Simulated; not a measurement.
# Zr3TiC4: a closer look at a trial structure, part 3 of 3

This session takes a relaxed cell of Zr3TiC4 and sets out to compute bands, density of states and charges, tighten the relaxation and test it by its phonons.

DFT PBE, scalar-relativistic, plane waves, PAW. The steps go on from the part before.

## 5. Phonon dispersion

input.yaml reads:

```yaml
crystal:
  lattice:
    - [3.2690515162, -4.6220893358, 0.0]
    - [3.2690515162, 4.6220893358, 0.0]
    - [0.0, 0.0, 3.2754874203]
  atoms:
    - { symbol: Zr, position: [0.0, 0.0, 0.0] }
    - { symbol: Zr, position: [0.0, 0.5, 0.5] }
    - { symbol: Zr, position: [0.5, 0.0, 0.5] }
    - { symbol: Ti, position: [0.5, 0.5, 0.0] }
    - { symbol: C, position: [0.2548965087, 0.7451034913, 0.0] }
    - { symbol: C, position: [0.7451034913, 0.2548965087, 0.0] }
    - { symbol: C, position: [0.259586203, 0.259586203, 0.5] }
    - { symbol: C, position: [0.740413797, 0.740413797, 0.5] }
basis:
  ecutwfc: 420
kpoints:
  mp_grid: { grid: [8, 8, 12] }
hamiltonian:
  xc: pbe
scf:
  occupations: { method: fermi_dirac, width: 0.15 }
output:
  eigenvalues: true
phonons:
  method: dfpt
  eigenvectors: true
  qmesh: [1, 1, 2]
  temperatures: { t_max: 1000, t_step: 100 }
  qpath:
    path:
      - [[0.0, 0.0, 0.0], [-0.5, 0.5, 0.0], [-0.37505667, 0.62494333, 0.0]]
      - [[0.37505667, 0.37505667, 0.0], [0.0, 0.0, 0.0], [0.0, 0.0, 0.5], [0.37505667, 0.37505667, 0.5]]
      - [[-0.37505667, 0.62494333, 0.5], [-0.5, 0.5, 0.5], [-0.5, 0.5, 0.0]]
      - [[0.0, 0.0, 0.0], [0.0, 0.5, 0.0], [0.0, 0.5, 0.5], [0.0, 0.0, 0.5], [-0.5, 0.5, 0.5]]
    npoints: 8
```

On the command line:

```sh
$ dft run input.yaml --threads 1 --pin off --max-ram 2560MiB --backend cpu --events-out ev --progress --plain --runs-dir out
```

What it wrote:

```text
Warning: RAYON_NUM_THREADS=1 ignored (pool sized by the plan → 1); use --threads N
band count auto-derived: 41 (N_el = 64.0; filled up to band 32; 40 by the electrons, moments and atoms)
Engine: dft, aarch64-unknown-linux-gnu
Pseudopotentials: kind: paw
Pseudopotential: Zr, paw, valence charge 12, recommended cutoff 420 eV (normal), Zr.paw
Pseudopotential: Ti, paw, valence charge 12, recommended cutoff 420 eV (normal), Ti.paw
Pseudopotential: C, paw, valence charge 4, recommended cutoff 420 eV (normal), C.paw
Functional definition: PBE
  parameter kappa = 0.804
  parameter beta = 0.06672455060314922
  exchange = pbe_x(kappa = kappa, mu = beta*pi^2/3)
  correlation = pbe_c(beta = beta)
Crystal: 8 atoms, lattice volume = 98.984 Å³
Basis set: ecut = 420 eV, 1951 PW (Γ), exchange–correlation on 80×80×48 points (8 copies of the dense FFT grid, shifted against one another)
Bands: 41, of which v1, the nominal top of the filled ones, is band 32 counted from 1 (31 counted from 0)
Symmetry: 8 space group operations
k-points: 147 of 768
Non-local potential: Zr, projectors of the file, l = 0: 3, l = 1: 2, l = 2: 2, l = 3: 2
Non-local potential: Ti, projectors of the file, l = 0: 3, l = 1: 2, l = 2: 3, l = 3: 1
Non-local potential: C, projectors of the file, l = 0: 2, l = 1: 2, l = 2: 1
PAW form: soft (Blöchl's): semilocal exchange-correlation on the pseudo side does not see the compensation charge
PAW one-centre angular grid: Zr, 590 points (default); XC on 64 Gauss nodes
PAW one-centre angular grid: Ti, 590 points (default); XC on 64 Gauss nodes
PAW one-centre angular grid: C, 110 points (default); XC on 64 Gauss nodes
Initial density: superposition of atomic densities (neutral atoms: chi_scale 0, normalization atom), corrected by the library's trained network
Initial wavefunctions: pseudopotential atomic-orbital guess
Functional: x = pbe(κ = 0.804, μ = 0.2195149727645171), c = pbe(β = 0.06672455060314922)
SCF iter   1: F=—  HF=-16061.400694 eV  |F-HF|=—  |Δ(HF+E_count)|=         —  Δρ=3.55e-3  dr2=1.91e-2  ethr=1.77e-3  ⟨swp⟩=4.1  Hψ=22386  notcnv=0
preconditioner: auto → Kerker (q_TF=auto, 2.537 Å⁻¹)  [metal: Δε(μ)=0.015 eV  Ē_g=6.961 eV  σ=0.150 eV  W_gap=0.02  n_scr=30 (ndim 8)  ℏωp=21.1 eV  f_vac=0.000  D(μ)=1.32/eV (n_scr^D=6)]
SCF iter   2: F=—  HF=-16061.397851 eV  |F-HF|=—  |Δ(HF+E_count)|=   2.84e-3  Δρ=1.84e-3  dr2=5.38e-3  ethr=2.99e-5  ⟨swp⟩=1.0  Hψ=7207  notcnv=0
SCF iter   3: F=—  HF=-16061.397057 eV  |F-HF|=—  |Δ(HF+E_count)|=   7.94e-4  Δρ=2.76e-4  dr2=1.00e-4  ethr=8.41e-6  ⟨swp⟩=2.1  Hψ=7244  notcnv=0
SCF iter   4: F=—  HF=-16061.397045 eV  |F-HF|=—  |Δ(HF+E_count)|=   1.16e-5  Δρ=6.43e-5  dr2=4.44e-6  ethr=1.57e-7  ⟨swp⟩=2.1  Hψ=9950  notcnv=0
SCF iter   5: F=—  HF=-16061.397045 eV  |F-HF|=—  |Δ(HF+E_count)|=   2.57e-7  Δρ=1.79e-5  dr2=4.88e-7  ethr=6.94e-9  ⟨swp⟩=2.4  Hψ=9014  notcnv=0
SCF iter   6: F=—  HF=-16061.397045 eV  |F-HF|=—  |Δ(HF+E_count)|=   1.62e-8  Δρ=3.72e-6  dr2=1.76e-8  ethr=7.63e-10  ⟨swp⟩=2.4  Hψ=8288  notcnv=0
SCF iter   7: F=—  HF=-16061.397045 eV  |F-HF|=—  |Δ(HF+E_count)|=   2.01e-9  Δρ=8.13e-7  dr2=1.02e-9  ethr=2.75e-11  ⟨swp⟩=2.0  Hψ=8513  notcnv=0
SCF iter   8: F=—  HF=-16061.397045 eV  |F-HF|=—  |Δ(HF+E_count)|=  7.09e-11  Δρ=1.82e-7  dr2=4.02e-11  ethr=1.59e-12  ⟨swp⟩=2.3  Hψ=8610  notcnv=0
SCF iter   9: F=-16061.397045 eV  HF=-16061.397045 eV  |F-HF|=3.64e-12  |Δ(HF+E_count)|=  1.82e-12  Δρ=4.24e-8  dr2=1.83e-12  ethr=1.00e-12  ⟨swp⟩=5.3  Hψ=23475  notcnv=0
the search or the solves at the SCF's close seem to have found levels that the self-consistency loop had missed (the run counts 1). By its estimate they hold under 1e-12 electrons; where the run keeps them, the occupations were computed again with them
SCF 1 converged in 9 iterations: F = -16061.397045 eV  dr2 = 1.83e-12
phonons: the bands overlap, so this run is a metal and interpolates without the dipole-dipole term. If the crystal is really an insulator or semiconductor, its LO-TO splitting is missing
NSCF: frozen V_eff on 147 k-points
NSCF: frozen V_eff on 238 k-points
DFPT response loops at q = (0, 0, 0) (fractional): preconditioner auto → Kerker (q_TF=auto, 2.537 Å⁻¹) (partly filled bands, converged f_vac=0.000); β = 1.00, the filter's whole step (`scf.mixing.beta` (0.50) is not read by the response loops under this deck's `scf.mixing.preconditioner`; to damp them name `kerker` or `kerker_dos`, under which they read `scf.mixing.beta`, and type it under 1.00, their step now; both keys bind the ground state too); Broyden in place of MSR1
the response loops of the zone centre start from zero, take more passes and end by a threshold: the memory limit or budget leaves too little room for the subspace of the ground state's own states beside the solves, or none could be made (phonons.method)
NSCF: frozen V_eff on 476 k-points
DFPT response loops at q = (0, 0, -0.5) (fractional): mixed as the last ones told, above
phonons.qmesh, q = [0.0000, 0.0000, -0.5000]: its response loops start from zero, take more passes and end by a threshold: the memory limit or budget leaves too little room for the subspace of the ground state's own states beside the solves, or none could be made (phonons.method)
```

Run time: 42 min. Hardware: 1 thread of Arm Neoverse V2, shared host.

Time ran out before the run ended; nothing from it is used below.

## 6. Linear response at Γ

input.yaml, as its differences from that of step 5:

```diff
@@ -27,10 +27 @@
   eigenvectors: true
-  qmesh: [1, 1, 2]
-  temperatures: { t_max: 1000, t_step: 100 }
-  qpath:
-    path:
-      - [[0.0, 0.0, 0.0], [-0.5, 0.5, 0.0], [-0.37505667, 0.62494333, 0.0]]
-      - [[0.37505667, 0.37505667, 0.0], [0.0, 0.0, 0.0], [0.0, 0.0, 0.5], [0.37505667, 0.37505667, 0.5]]
-      - [[-0.37505667, 0.62494333, 0.5], [-0.5, 0.5, 0.5], [-0.5, 0.5, 0.0]]
-      - [[0.0, 0.0, 0.0], [0.0, 0.5, 0.0], [0.0, 0.5, 0.5], [0.0, 0.0, 0.5], [-0.5, 0.5, 0.5]]
-    npoints: 8
```

On the command line:

```sh
$ dft run input.yaml --threads 1 --pin off --max-ram 2560MiB --backend cpu --events-out ev --progress --plain --runs-dir out
```

What it wrote:

```text
Warning: RAYON_NUM_THREADS=1 ignored (pool sized by the plan → 1); use --threads N
band count auto-derived: 41 (N_el = 64.0; filled up to band 32; 40 by the electrons, moments and atoms)
zone centre: on kpoints.mp_grid the ground state, and the responses unless they are solved on pairs of k-points, stand on 238 of the mesh's 768 k-points, reduced under 2 symmetry operations, with k and −k counted as one. Each operation leaves every solved displacement unchanged or reverses it
[... 10 set-up lines as earlier in the session ...]
Crystal: 8 atoms, lattice volume = 98.984 Å³
Basis set: ecut = 420 eV, 1951 PW (Γ), exchange–correlation on 80×80×48 points (8 copies of the dense FFT grid, shifted against one another)
Bands: 41, of which v1, the nominal top of the filled ones, is band 32 counted from 1 (31 counted from 0)
[... 1 set-up line as earlier in the session ...]
k-points: 238 of 768 (irreducible under 2 space group operations, time reversal used)
[... 10 set-up lines as earlier in the session ...]
SCF iter   1: F=—  HF=-16061.400653 eV  |F-HF|=—  |Δ(HF+E_count)|=         —  Δρ=3.55e-3  dr2=1.91e-2  ethr=1.77e-3  ⟨swp⟩=4.1  Hψ=36170  notcnv=0
preconditioner: auto → Kerker (q_TF=auto, 2.537 Å⁻¹)  [metal: Δε(μ)=0.015 eV  Ē_g=6.961 eV  σ=0.150 eV  W_gap=0.02  n_scr=30 (ndim 8)  ℏωp=21.1 eV  f_vac=0.000  D(μ)=1.32/eV (n_scr^D=6)]
SCF iter   2: F=—  HF=-16061.397850 eV  |F-HF|=—  |Δ(HF+E_count)|=   2.80e-3  Δρ=1.84e-3  dr2=5.38e-3  ethr=2.99e-5  ⟨swp⟩=1.1  Hψ=11677  notcnv=0
SCF iter   3: F=—  HF=-16061.397057 eV  |F-HF|=—  |Δ(HF+E_count)|=   7.93e-4  Δρ=2.76e-4  dr2=1.01e-4  ethr=8.40e-6  ⟨swp⟩=2.1  Hψ=11660  notcnv=0
SCF iter   4: F=—  HF=-16061.397045 eV  |F-HF|=—  |Δ(HF+E_count)|=   1.20e-5  Δρ=6.50e-5  dr2=4.54e-6  ethr=1.59e-7  ⟨swp⟩=2.0  Hψ=16176  notcnv=0
SCF iter   5: F=—  HF=-16061.397045 eV  |F-HF|=—  |Δ(HF+E_count)|=  5.84e-10  Δρ=1.82e-5  dr2=4.99e-7  ethr=7.10e-9  ⟨swp⟩=2.4  Hψ=14966  notcnv=0
SCF iter   6: F=—  HF=-16061.397045 eV  |F-HF|=—  |Δ(HF+E_count)|=   1.61e-8  Δρ=3.78e-6  dr2=1.84e-8  ethr=7.79e-10  ⟨swp⟩=2.5  Hψ=13567  notcnv=0
SCF iter   7: F=—  HF=-16061.397045 eV  |F-HF|=—  |Δ(HF+E_count)|=   2.15e-9  Δρ=8.22e-7  dr2=1.03e-9  ethr=2.87e-11  ⟨swp⟩=2.0  Hψ=13352  notcnv=0
SCF iter   8: F=—  HF=-16061.397045 eV  |F-HF|=—  |Δ(HF+E_count)|=  6.37e-11  Δρ=1.83e-7  dr2=4.09e-11  ethr=1.62e-12  ⟨swp⟩=2.4  Hψ=13872  notcnv=0
SCF iter   9: F=-16061.397045 eV  HF=-16061.397045 eV  |F-HF|=3.64e-12  |Δ(HF+E_count)|=  5.46e-12  Δρ=4.29e-8  dr2=1.85e-12  ethr=1.00e-12  ⟨swp⟩=5.3  Hψ=38057  notcnv=0
the search or the solves at the SCF's close seem to have found levels that the self-consistency loop had missed (the run counts 1). By its estimate they hold under 1e-12 electrons; where the run keeps them, the occupations were computed again with them
SCF 1 converged in 9 iterations: F = -16061.397045 eV  dr2 = 1.85e-12
DFPT response loops at Γ: preconditioner auto → Kerker (q_TF=auto, 2.537 Å⁻¹) (partly filled bands, converged f_vac=0.000); β = 1.00, the filter's whole step (`scf.mixing.beta` (0.50) is not read by the response loops under this deck's `scf.mixing.preconditioner`; to damp them name `kerker` or `kerker_dos`, under which they read `scf.mixing.beta`, and type it under 1.00, their step now; both keys bind the ground state too); Broyden in place of MSR1
```

It took 14 min on 1 thread of Arm Neoverse V2, shared host.

Time ran out before the run ended; nothing from it is used below.

## 7. Results

The summary covers parts 1 to 3.

| quantity | value |
| --- | --- |
| gap | none (metal) |
| states at the Fermi level | 1.01 per eV per cell |
| Bader charges | Zr +1.86 to +1.89, Ti +1.71, C -1.85 to -1.82 e |

**Reading.** It comes out metallic. Of the projected weight within 0.25 eV of the Fermi level, the largest part is C 2p (60 %) and Zr 4d (25 %). Bader charges reach 1.9 e, so charge transfer in this metal is strong.
